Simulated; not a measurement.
**LaTe: response to strain**

Aim: deform LaTe (equal xx and yy strain of -2 %) and compute stress, forces and field gradients with LAPW, PAW and all-electron datasets made for the crystal.

Computed with an electronic-structure code (DFT LDA, scalar-relativistic, unless a step's input says otherwise).

**1. Starting point**

The structure is cubic, space group Fm-3m (No. 225). Conventional cell: a = 6.422 Å, b = 6.422 Å, c = 6.422 Å, α = 90.00°, β = 90.00°, γ = 90.00°. La (site symmetry m-3m) has 6 Te at 3.21 Å as nearest neighbours. Te (site symmetry m-3m) is surrounded by 6 La at 3.21 Å.

Structure file:

```cif
data_structure
_symmetry_space_group_name_H-M 'P 1'
_symmetry_Int_Tables_number 1
_cell_length_a 4.5410
_cell_length_b 4.5410
_cell_length_c 4.5410
_cell_angle_alpha 60.000
_cell_angle_beta 60.000
_cell_angle_gamma 60.000
_cell_volume 66.21
loop_
_atom_site_label
_atom_site_type_symbol
_atom_site_fract_x
_atom_site_fract_y
_atom_site_fract_z
_atom_site_occupancy
La1 La 0.00000 0.00000 0.00000 1
Te1 Te 0.50000 0.50000 0.50000 1
```

Atoms are numbered in the order of the input: La1, Te2.

**2. After the deformation**

Space group Fm-3m before, I4/mmm after.

**3. LAPW, all electrons**

Input file input.yaml:

```yaml
crystal:
  lattice:
    - [0.0, 3.14678, 3.211]
    - [3.14678, 0.0, 3.211]
    - [3.14678, 3.14678, 0.0]
  atoms:
    - { symbol: La, position: [0.0, 0.0, 0.0] }
    - { symbol: Te, position: [0.5, 0.5, 0.5] }
kpoints:
  mp_grid: { grid: [10, 10, 10] }
  band_path:
    path:
      - [0.0, 0.0, 0.0]
      - [0.0, 0.5, 0.5]
      - [0.25, 0.75, 0.5]
      - [0.0, 0.5, 0.0]
      - [0.0, 0.0, 0.0]
      - [0.5, 0.5, 0.0]
      - [0.37005, 0.62995, 0.0]
      - [-0.37005, 0.37005, 0.0]
      - [0.0, 0.0, 0.0]
    npoints: 5
scf:
  occupations: { method: fermi_dirac, width: 0.08 }
hamiltonian:
  xc: lda
  pseudopotentials: { kind: all_electron, lapw: { basis_error: 0.001 } }
output:
  forces: true
  stress: true
  eigenvalues: true
```

Command:

```bash
$ dft run input.yaml --threads 1 --pin off --max-ram 3072MiB --backend cpu --events-out ev --progress --plain --runs-dir out
```

The log of the run, shortened:

```text
LAPW: plane waves up to 6.711 Å⁻¹, error target 1.0e-3 eV per atom; small_component_spin mean_spin; Te in spheres of 1.601 Å, 24 of its electrons in bands, Dirac shells []; La in spheres of 1.545 Å, 29 of its electrons in bands, Dirac shells []
[...]
Pseudopotentials: kind: all_electron
Pseudopotential: La, LAPW, valence charge 29, Koelling and Harmon's equation, gaussian nucleus
Pseudopotential: Te, LAPW, valence charge 24, Koelling and Harmon's equation, gaussian nucleus
Functional definition: SPW92
[...]
Crystal: 2 atoms, lattice volume = 63.592 Å³
Basis set: ecut = 171.61287178802098 eV, 331 PW (Γ), exchange–correlation at level 2
Bands: 32, of which v1, the nominal top of the filled ones, is band 27 counted from 1 (26 counted from 0)
Symmetry: 16 space group operations
Space group: I4/mmm (ITA 139), of the structure as read, at distance tolerance 4.0e-5 Å
k-points: 102 of 1000
[...]
SCF iter   1: F=—  HF=-415669.506309 eV  |F-HF|=—  |Δ(HF+E_count)|=         —  Δρ=9.46e-3  dr2=9.81e-2  ethr=1.85e-4  ⟨swp⟩=3.1  Hψ=21617  notcnv=0
[...]
SCF iter   9: F=-415669.449386 eV  HF=-415669.449386 eV  |F-HF|=6.79e-8  |Δ(HF+E_count)|=   5.02e-7  Δρ=6.62e-6  dr2=6.34e-8  ethr=9.53e-10  ⟨swp⟩=2.9  Hψ=10252  notcnv=0
[...]
NSCF: frozen V_eff on 41 k-points
SCF converged after 9 iterations
Free energy (F): -415669.449386 eV
[...]
E sigma→0 (E₀):  -415669.434219 eV
Entropy (-TS):   -0.030333 eV (-15.166 meV/atom)
Fermi energy:    14.707836 eV
[...]
--- Forces (eV/Å), atoms counted from 1 ---
  atom   1  La     0.00000000     0.00000000     0.00000000
  atom   2  Te     0.00000000     0.00000000     0.00000000
[...]
--- Stress (GPa, compression-positive) ---
        1.444065       0.000000       0.000000
        0.000000       1.444065       0.000000
        0.000000       0.000000      -1.676264
  P = ⅓ Tr σ = 0.4040 GPa (4.040 kbar)
--- Band table (eV; the first three rows and the last of 102) ---
[...]
```

Run time: 35 s. Hardware: 1 thread of Arm Neoverse V1, shared host; peak memory 0.46 GiB.

Result: pressure 0.40 GPa; no gap.

**4. Frozen-core PAW**

Input file input.yaml:

```yaml
crystal:
  lattice:
    - [0.0, 3.14678, 3.211]
    - [3.14678, 0.0, 3.211]
    - [3.14678, 3.14678, 0.0]
  atoms:
    - { symbol: La, position: [0.0, 0.0, 0.0] }
    - { symbol: Te, position: [0.5, 0.5, 0.5] }
kpoints:
  mp_grid: { grid: [10, 10, 10] }
scf:
  occupations: { method: fermi_dirac, width: 0.08 }
hamiltonian:
  xc: lda
  pseudopotentials: { kind: paw }
output:
  forces: true
  stress: true
  eigenvalues: true
  efg: { contact_densities: true }
```

Command:

```bash
$ dft run input.yaml --threads 1 --pin off --max-ram 3072MiB --backend cpu --events-out ev --progress --plain --runs-dir out
```

The log of the run, shortened:

```text
Te, La: output.efg is read without spin–orbit coupling, which moves field gradients at and beside such atoms by some per cent and up to a factor of two; PAW files take it under magnetization.noncollinear and magnetization.spin_orbit
[...]
Pseudopotentials: kind: paw
Pseudopotential: La, paw, valence charge 11, recommended cutoff 420 eV (normal)
Pseudopotential: Te, paw, valence charge 16, recommended cutoff 420 eV (normal)
Functional definition: SPW92
[...]
Crystal: 2 atoms, lattice volume = 63.592 Å³
Basis set: ecut = 420 eV, 1243 PW (Γ)
Bands: 18, of which v1, the nominal top of the filled ones, is band 14 counted from 1 (13 counted from 0)
Symmetry: 16 space group operations
Space group: I4/mmm (ITA 139), of the structure as read, at distance tolerance 4.0e-5 Å
k-points: 102 of 1000
[...]
  atom   1  La    -0.00000000     0.00000000     0.00000000
  atom   2  Te     0.00000000     0.00000000    -0.00000000
[...]
--- Stress (GPa, compression-positive) ---
        1.406968       0.000000       0.000000
        0.000000       1.406968       0.000000
        0.000000       0.000000      -1.708077
  P = ⅓ Tr σ = 0.3686 GPa (3.686 kbar)
--- PAW observables at the nuclei: V_zz in 10²¹ V/m², potentials from the cell's mean, atoms counted from 1 ---
  atom   1  La V_zz =    +3.045562   η = 0.0000   by run symmetry: allowed
            electrostatic potential = -9877.117841 V   contact ρ = 2238419.340781 e/Å³
  atom   2  Te V_zz =    +3.255535   η = 0.0000   by run symmetry: allowed
            electrostatic potential = -8651.127695 V   contact ρ = 1462928.316390 e/Å³
--- Band table (eV; the first three rows and the last of 102) ---
  k-point 0: bands = ["-25.4495", "-25.4470", "-25.4229", "-25.4229", "-25.4188", "-21.4234", "-5.0503", "-5.0503", "-5.0322", "-0.6108", "9.5493", "9.6253", "9.6253", "11.7408", "11.8955", "11.8955", "12.5026", "12.6371"]
[...]
```

It took 9.7 s on 1 thread of Arm Neoverse V1, shared host; peak memory 0.46 GiB.

This run gives: pressure 0.37 GPa; no gap; Vzz La1 3.05 (η = 0.00), Te2 3.26 (η = 0.00) (10²¹ V/m²).

**5. Datasets made for this crystal**

input.yaml, as its differences from that of step 4:

```diff
@@ -14,3 +14,3 @@
   xc: lda
-  pseudopotentials: { kind: paw }
+  pseudopotentials: { kind: all_electron, datasets: crystal }
 output:
```

Command:

```bash
$ dft run input.yaml --threads 1 --pin off --max-ram 3072MiB --backend cpu --events-out ev --progress --plain --runs-dir out
```

The log of the run, shortened:

```text
[...]
band count auto-derived: 27 (N_el = 27.0; filled up to band 14; 18 by the electrons, moments and atoms)
Te, La: output.efg is read without spin–orbit coupling, which moves field gradients at and beside such atoms by some per cent and up to a factor of two; PAW files take it under magnetization.noncollinear and magnetization.spin_orbit
[...]
Pseudopotentials: kind: all_electron
Pseudopotential: La, paw, valence charge 11, recommended cutoff 260 eV (normal), Koelling and Harmon's equation, gaussian nucleus
Pseudopotential: Te, paw, valence charge 16, recommended cutoff 260 eV (normal), Koelling and Harmon's equation, gaussian nucleus
Functional definition: SPW92
[...]
Crystal: 2 atoms, lattice volume = 63.592 Å³
Basis set: ecut = 260 eV, 609 PW (Γ)
Bands: 27, of which v1, the nominal top of the filled ones, is band 14 counted from 1 (13 counted from 0)
[...]
Fermi energy:    14.707901 eV
[...]
  The terms above E_closure are by the made datasets' own strengths, without shells solved beside the bands.
--- Forces (eV/Å), atoms counted from 1 ---
  atom   1  La    -0.00000000    -0.00000000     0.00000000
  atom   2  Te     0.00000000    -0.00000000     0.00000000
[...]
--- Stress (GPa, compression-positive) ---
        1.442159       0.000000       0.000000
        0.000000       1.442159       0.000000
        0.000000       0.000000      -1.677335
  P = ⅓ Tr σ = 0.4023 GPa (4.023 kbar)
--- PAW observables at the nuclei: V_zz in 10²¹ V/m², potentials from the cell's mean, atoms counted from 1 ---
  atom   1  La V_zz =    +3.122248   η = 0.0000   by run symmetry: allowed
            electrostatic potential = -9872.165811 V   contact ρ = 2237932.232488 e/Å³
  atom   2  Te V_zz =    +3.236233   η = 0.0000   by run symmetry: allowed
            electrostatic potential = -8646.906687 V   contact ρ = 1462733.186281 e/Å³
--- Band table (eV; the first three rows and the last of 102) ---
[... band rows left out ...]
[...]
```

Run time: 27 s. Hardware: 1 thread of Arm Neoverse V1, shared host; peak memory 0.72 GiB.

Read from it: pressure 0.40 GPa; no gap; Vzz La1 3.12 (η = 0.00), Te2 3.24 (η = 0.00) (10²¹ V/m²).

**6. Stress and forces compared**

Stress (GPa, compression positive):

| method | xx | yy | zz | yz | xz | xy |
| --- | --- | --- | --- | --- | --- | --- |
| LAPW | 1.44 | 1.44 | -1.68 | 0.00 | 0.00 | 0.00 |
| PAW | 1.41 | 1.41 | -1.71 | 0.00 | 0.00 | 0.00 |
| crystal datasets | 1.44 | 1.44 | -1.68 | 0.00 | 0.00 | 0.00 |

| method | pressure (GPa) | Vzz La1 (10²¹ V/m²) | Vzz Te2 (10²¹ V/m²) | SCF cycles, all passes |
| --- | --- | --- | --- | --- |
| LAPW | 0.40 | – | – | 9 |
| PAW | 0.37 | 3.05 | 3.26 | 6 |
| crystal datasets | 0.40 | 3.12 | 3.24 | 9 |

**7. Results**

| quantity | value |
| --- | --- |
| pressure | LAPW 0.40, PAW 0.37, crystal datasets 0.40 GPa |
| largest shear or deviatoric stress (LAPW) | 2.08 GPa |

What this shows: The largest part of the stress beyond the pressure is 2.08 GPa in size, in the zz component; the atoms are carried along and not relaxed. No run of the undeformed cell stands beside it, so the pressure holds what the given cell had before the change. PAW: stress within 0.04 GPa of LAPW. Crystal datasets: stress within 0.01 GPa of LAPW. Spin-orbit coupling is left out, though the cell holds La; in elements this heavy it can shift bands and gaps by tenths of an eV.
